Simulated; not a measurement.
**CH3F3Sn: one molecule under many settings**

How do the results and run time of CH3F3Sn respond when the settings are drawn wide?

Computed with an electronic-structure code, Gaussian basis. Level: the settings change from run to run.

**1. The geometry**

The structure was relaxed beforehand with PBE0-D4 in a triple-zeta def2 set. Sn takes a core potential in def2 sets; no spin-orbit term is included.

8 atoms, charge 0, spin multiplicity 1.

Atoms are counted from 1 here; the program's logs count them from 0.

Bond lengths: F1–C2 1.345 Å, C2–F3 1.345 Å, C2–F4 1.345 Å, C2–Sn5 2.205 Å, Sn5–H6 1.699 Å, Sn5–H7 1.699 Å, Sn5–H8 1.699 Å. Angles: F1–C2–F3 106.7°, F1–C2–F4 106.7°, F1–C2–Sn5 112.1°, F3–C2–F4 106.7°, F3–C2–Sn5 112.1°, F4–C2–Sn5 112.1°, C2–Sn5–H6 107.0°, C2–Sn5–H7 107.0°, C2–Sn5–H8 107.0°, H6–Sn5–H7 111.9°, H6–Sn5–H8 111.9°, H7–Sn5–H8 111.9°.

**2. B97/def2-SVP**

Options: the search for lower states set to full.

Contents of in.yaml:

```yaml
crystal:
  periodic: [false, false, false]
  atoms:
    - {symbol: F, position_ang: [0.798966, -1.026055, 1.564398]}
    - {symbol: C, position_ang: [0.805526, -0.719998, 0.254938]}
    - {symbol: F, position_ang: [0.684396, -1.879965, -0.414536]}
    - {symbol: F, position_ang: [2.029565, -0.237839, -0.023988]}
    - {symbol: Sn, position_ang: [-0.787861, 0.710299, -0.270523]}
    - {symbol: H, position_ang: [-0.512642, 2.116334, 0.643121]}
    - {symbol: H, position_ang: [-0.659276, 1.004935, -1.939095]}
    - {symbol: H, position_ang: [-2.266574, -0.024910, 0.129886]}
basis:
  gaussian: {orbitals: def2-SVP}
hamiltonian: {xc: {name: B97}}
scf: {lower_state_search: full}
```

Started as:

```sh
> dft run in.yaml --threads 4 --pin off --events-out ev --progress --plain --max-ram 10444MiB
```

Log:

```text
Functional definition: B97
  name "B97"
  cite "Becke, J. Chem. Phys. 107, 8554 (1997) doi:10.1063/1.475007"
  parameter cx = 0.1943
  parameter cx0 = 0.8094
  parameter cx1 = 0.5073
  parameter cx2 = 0.7481
  parameter css0 = 0.1737
  parameter css1 = 2.3487
  parameter css2 = -2.4868
  parameter cos0 = 0.9454
  parameter cos1 = 0.7471
  parameter cos2 = -4.5961
  exchange = spin_sum(e_x_unif_s*poly(b97_u_x, cx0, cx1, cx2)) + cx*exact_x
  correlation = spin_sum(e_c_pw_same_spin*poly(b97_u_same, css0, css1, css2))
      + integral(e_c_pw_opposite_spin*poly(b97_u_opposite, cos0, cos1, cos2))
1035 factors; integrals over basis functions are off by at most 1.0e-3 eV
mean field evaluation 1: about -15055.4356 eV, gradient 3.5e1 eV
mean field evaluation 2: about -15055.5483 eV, gradient 3.6e1 eV
mean field evaluation 4: about -15057.4013 eV, gradient 3.8e0 eV
mean field evaluation 8: about -15057.4360 eV, gradient 1.4e-2 eV
mean field -15057.43601968 eV, -553.3505674266 hartree, gradient 8.7e-6 eV, S^2 0.000000; 0 other end points of the search recorded, 0 dependent functions left out
reference -15057.43604175 eV, -553.3505682376 hartree; 29, 29 occupied and 68, 68 virtual orbitals, 1035 factors
Total energy: -15057.43604175 eV, -553.3505682376 hartree
```

Wall time 2.3 s (4 threads of Arm Neoverse V1, shared host).

**3. r2SCAN/def2-TZVPD**

This run has atoms shaken by 0.15 Å, D3(BJ) with three-body dispersion.

Contents of in.yaml:

```yaml
crystal:
  periodic: [false, false, false]
  atoms:
    - {symbol: F, position_ang: [0.876663, -0.903296, 1.547182]}
    - {symbol: C, position_ang: [0.615458, -0.930333, 0.148646]}
    - {symbol: F, position_ang: [0.562826, -1.877645, -0.506432]}
    - {symbol: F, position_ang: [2.067505, -0.182538, -0.097577]}
    - {symbol: Sn, position_ang: [-0.813215, 0.796433, -0.474086]}
    - {symbol: H, position_ang: [-0.704675, 2.147555, 0.724151]}
    - {symbol: H, position_ang: [-0.490119, 0.937780, -1.764673]}
    - {symbol: H, position_ang: [-2.269057, 0.071092, 0.218401]}
basis:
  gaussian: {orbitals: def2-TZVPD}
hamiltonian: {xc: {name: r2SCAN}, dispersion: d3bjatm}
output: {forces: true}
```

Same command.

Log:

```text
Functional definition: r2SCAN
  name "r2SCAN"
  cite "Furness, Kaplan, Ning, Perdew & Sun, J. Phys. Chem. Lett. 11, 8208 (2020) doi:10.1021/acs.jpclett.0c02405"
  cite "Furness, Kaplan, Ning, Perdew & Sun, J. Phys. Chem. Lett. 11, 9248 (2020) doi:10.1021/acs.jpclett.0c03077"
  parent r2scan
  parameter k0 = 0.174
  parameter k1 = 0.065
  parameter a1 = 4.9479
  exchange = r2scan_x(k0 = k0, k1 = k1, a1 = a1)
  correlation = r2scan_c
1322 factors; their error is unknown
mean field evaluation 1: about -15062.4932 eV, gradient 4.6e1 eV
mean field evaluation 2: about -15049.3995 eV, gradient 1.0e2 eV
mean field evaluation 4: about -15065.6378 eV, gradient 7.0e0 eV
mean field evaluation 8: about -15065.7238 eV, gradient 2.0e-1 eV
mean field evaluation 16: about -15065.7094 eV, gradient 5.9e-4 eV
mean field -15065.70935888 eV, -553.6546070342 hartree, gradient 7.7e-6 eV, S^2 0.000000; 0 other end points of the search recorded, 0 dependent functions left out
the calculation of the forces begins
reference -15065.70938144 eV, -553.6546078634 hartree; 29, 29 occupied and 211, 211 virtual orbitals, 1322 factors
Total energy: -15065.74522888 eV, -553.6559252326 hartree
Atom 0 at     0.876663    -0.903296     1.547182 Å, force    -1.353319    -2.213168    -1.471492 eV/Å
Atom 1 at     0.615458    -0.930333     0.148646 Å, force     2.519335    13.616340     6.142242 eV/Å
Atom 2 at     0.562826    -1.877645    -0.506432 Å, force     0.421013    -9.245806    -4.022677 eV/Å
Atom 3 at     2.067505    -0.182538    -0.097577 Å, force    -2.046157    -1.283398    -0.956669 eV/Å
Atom 4 at    -0.813215     0.796433    -0.474086 Å, force    -2.537757    -1.586273    12.803598 eV/Å
Atom 5 at    -0.704675     2.147555     0.724151 Å, force     0.249089    -0.888668    -1.035269 eV/Å
Atom 6 at    -0.490119     0.937780    -1.764673 Å, force     2.349885     1.315944   -10.668063 eV/Å
Atom 7 at    -2.269057     0.071092     0.218401 Å, force     0.397911     0.285029    -0.791670 eV/Å
Dipole moment:    -0.676827     0.030817    -0.482721 e Å
```

It took 5.5 s on 4 threads of Arm Neoverse V1, shared host.

Largest force 15.149 eV/Å, dipole 4.00 D.

**4. B2PLYP/def2-SVP**

This run has atoms shaken by 0.03 Å, finite nuclei.

Contents of in.yaml:

```yaml
crystal:
  periodic: [false, false, false]
  atoms:
    - {symbol: F, position_ang: [0.856506, -1.062260, 1.605666]}
    - {symbol: C, position_ang: [0.793167, -0.718855, 0.227042]}
    - {symbol: F, position_ang: [0.661749, -1.857539, -0.425973]}
    - {symbol: F, position_ang: [2.043037, -0.338994, -0.031186]}
    - {symbol: Sn, position_ang: [-0.784161, 0.724426, -0.274433]}
    - {symbol: H, position_ang: [-0.523640, 2.149558, 0.673918]}
    - {symbol: H, position_ang: [-0.663838, 0.955321, -1.949804]}
    - {symbol: H, position_ang: [-2.283993, -0.000024, 0.140306]}
basis:
  gaussian: {orbitals: def2-SVP, nuclear_model: gaussian}
hamiltonian: {xc: {name: B2PLYP}}
output: {forces: true}
```

Same command.

Log:

```text
Functional definition: B2PLYP
  name "B2PLYP"
  cite "Grimme, J. Chem. Phys. 124, 034108 (2006) doi:10.1063/1.2148954"
  cite "Becke, Phys. Rev. A 38, 3098 (1988) doi:10.1103/PhysRevA.38.3098"
  cite "Lee, Yang & Parr, Phys. Rev. B 37, 785 (1988) doi:10.1103/PhysRevB.37.785"
  parameter a = 0.53
  parameter c = 0.27
  exchange = (1 - a)*b88_x + a*exact_x
  correlation = (1 - c)*lyp_c + c*(mp2_os + mp2_ss)
1033 factors; integrals over basis functions are off by at most 1.1e-3 eV
mean field evaluation 1: about -15034.9469 eV, gradient 3.8e1 eV
mean field evaluation 2: about -15035.2243 eV, gradient 3.9e1 eV
mean field evaluation 4: about -15037.6561 eV, gradient 2.0e0 eV
mean field evaluation 8: about -15037.6782 eV, gradient 2.8e-1 eV
mean field evaluation 16: about -15037.6784 eV, gradient 1.2e-4 eV
mean field -15037.67835575 eV, -552.6244866693 hartree, gradient 4.8e-6 eV, S^2 0.000000; 0 other end points of the search recorded, 0 dependent functions left out
8 core orbitals not correlated: weight in the atoms' cores, before any rotation towards them, 1.000 or more for the frozen orbitals, at most 0.000 for the correlated occupied ones
reference -15037.67850237 eV, -552.6244920574 hartree; 21, 21 occupied and 68, 68 virtual orbitals, 1033 factors
second order -26.33348555 eV of doubles, -0.00000000 eV of singles
the calculation of the forces begins
Total energy: -15044.78854347 eV, -552.8857812484 hartree
Atom 0 at     0.856506    -1.062260     1.605666 Å, force    -0.769523     0.570481    -1.593960 eV/Å
Atom 1 at     0.793167    -0.718855     0.227042 Å, force     1.174629    -0.755574     2.398878 eV/Å
Atom 2 at     0.661749    -1.857539    -0.425973 Å, force    -0.802823    -0.944511    -0.498287 eV/Å
Atom 3 at     2.043037    -0.338994    -0.031186 Å, force     0.426436     1.028792    -0.372739 eV/Å
Atom 4 at    -0.784161     0.724426    -0.274433 Å, force    -0.208355     0.260479     0.493451 eV/Å
Atom 5 at    -0.523640     2.149558     0.673918 Å, force    -0.019990    -0.296852    -0.285081 eV/Å
Atom 6 at    -0.663838     0.955321    -1.949804 Å, force     0.029520     0.092607    -0.101027 eV/Å
Atom 7 at    -2.283993    -0.000024     0.140306 Å, force     0.170106     0.044577    -0.041234 eV/Å
Dipole moment:    -0.387705     0.370910    -0.228227 e Å
```

It took 3.7 s on 4 threads of Arm Neoverse V1, shared host.

Largest force 2.776 eV/Å, dipole 2.80 D.

**5. wB97/def2-TZVPD**

Options: charge +1, multiplicity 2, atoms shaken by 0.08 Å, the search for lower states set to light.

Contents of in.yaml:

```yaml
crystal:
  periodic: [false, false, false]
  atoms:
    - {symbol: F, position_ang: [0.999195, -1.070383, 1.511480]}
    - {symbol: C, position_ang: [0.804165, -0.872703, 0.210412]}
    - {symbol: F, position_ang: [0.754978, -1.875082, -0.505266]}
    - {symbol: F, position_ang: [2.089854, -0.199449, 0.081828]}
    - {symbol: Sn, position_ang: [-0.910389, 0.799312, -0.315185]}
    - {symbol: H, position_ang: [-0.457976, 2.031795, 0.653131]}
    - {symbol: H, position_ang: [-0.706702, 1.044560, -2.048497]}
    - {symbol: H, position_ang: [-2.217140, -0.013155, 0.109646]}
basis:
  gaussian: {orbitals: def2-TZVPD}
total_charge: 1
magnetization: {spin_polarized: true, initial_magnetization: 1}
hamiltonian: {xc: {name: wB97}}
scf: {lower_state_search: light}
```

Same command.

Log:

```text
Functional definition: wB97
  name "wB97"
  cite "Chai & Head-Gordon, J. Chem. Phys. 128, 084106 (2008) doi:10.1063/1.2834918"
  cite "Becke, J. Chem. Phys. 107, 8554 (1997) doi:10.1063/1.475007"
  parameter omega = 0.4/bohr
  parameter cx1 = 1.13116
  parameter cx2 = -2.74915
  parameter cx3 = 12.0900
  parameter cx4 = -5.71642
  parameter css1 = -2.55352
  parameter css2 = 11.8926
  parameter css3 = -26.9452
  parameter css4 = 17.0927
  parameter cos1 = 3.99051
  parameter cos2 = -17.0066
  parameter cos3 = 1.07292
  parameter cos4 = 8.88211
  # The coefficients of nought are those of the uniform gas.
  exchange = spin_sum(e_x_unif_sr(omega)*poly(b97_u_x, 1, cx1, cx2, cx3, cx4)) + exact_x_lr(omega)
  correlation = spin_sum(e_c_pw_same_spin*poly(b97_u_same, 1, css1, css2, css3, css4))
      + integral(e_c_pw_opposite_spin*poly(b97_u_opposite, 1, cos1, cos2, cos3, cos4))
1322 factors; their error is unknown
513 factors; integrals over basis functions are off by at most 3.8e-5 eV
mean field evaluation 1: about -15046.3135 eV, gradient 5.7e1 eV
mean field evaluation 2: about -15031.0748 eV, gradient 9.0e1 eV
mean field evaluation 4: about -15057.2690 eV, gradient 6.3e0 eV
mean field evaluation 8: about -15057.7055 eV, gradient 1.8e0 eV
mean field evaluation 16: about -15059.7384 eV, gradient 4.3e-1 eV
mean field -15059.72275085 eV, -553.4346032470 hartree, gradient 7.3e-5 eV, S^2 0.753823; 0 other end points of the search recorded, 0 dependent functions left out
reference -15059.72273598 eV, -553.4346027005 hartree; 29, 28 occupied and 211, 212 virtual orbitals, 1322 factors
Total energy: -15059.72273598 eV, -553.4346027005 hartree
```

Run time: 15 s. Hardware: 4 threads of Arm Neoverse V1, shared host; peak memory 0.75 GiB.

⟨S²⟩ 0.754.

**6. PBE/def2-SVP**

Set apart from the defaults: coordinates scaled by 1.05, density fitting with def2-universal-jkfit.

Contents of in.yaml:

```yaml
crystal:
  periodic: [false, false, false]
  atoms:
    - {symbol: F, position_ang: [0.838914, -1.077358, 1.642618]}
    - {symbol: C, position_ang: [0.845802, -0.755998, 0.267684]}
    - {symbol: F, position_ang: [0.718616, -1.973963, -0.435263]}
    - {symbol: F, position_ang: [2.131043, -0.249731, -0.025187]}
    - {symbol: Sn, position_ang: [-0.827254, 0.745814, -0.284049]}
    - {symbol: H, position_ang: [-0.538274, 2.222150, 0.675277]}
    - {symbol: H, position_ang: [-0.692240, 1.055182, -2.036050]}
    - {symbol: H, position_ang: [-2.379903, -0.026155, 0.136380]}
basis:
  gaussian: {orbitals: def2-SVP, fitting: {mean_field: def2-universal-jkfit}}
hamiltonian: {xc: {name: PBE}}
```

Launched as before.

Log:

```text
Functional definition: PBE
  name "PBE"
  cite "Perdew, Burke & Ernzerhof, Phys. Rev. Lett. 77, 3865 (1996) doi:10.1103/PhysRevLett.77.3865"
  parent pbe
  parameter kappa = 0.804
  parameter beta = 0.06672455060314922
  exchange = pbe_x(kappa = kappa, mu = beta*pi^2/3)
  correlation = pbe_c(beta = beta)
578 factors; integrals over basis functions are off by at most 3.9e-1 eV
mean field evaluation 1: about -15048.3105 eV, gradient 3.6e1 eV
mean field evaluation 2: about -15044.1603 eV, gradient 6.4e1 eV
mean field evaluation 4: about -15050.3916 eV, gradient 3.0e0 eV
mean field evaluation 8: about -15050.4186 eV, gradient 1.9e-2 eV
mean field -15050.41861733 eV, -553.0926826469 hartree, gradient 6.6e-5 eV, S^2 0.000000; 0 other end points of the search recorded, 0 dependent functions left out
reference -15050.41865360 eV, -553.0926839795 hartree; 29, 29 occupied and 68, 68 virtual orbitals, 578 factors
Total energy: -15050.41865360 eV, -553.0926839795 hartree
```

Wall time 0.65 s (4 threads of Arm Neoverse V1, shared host).

[end of part 1 of 2]
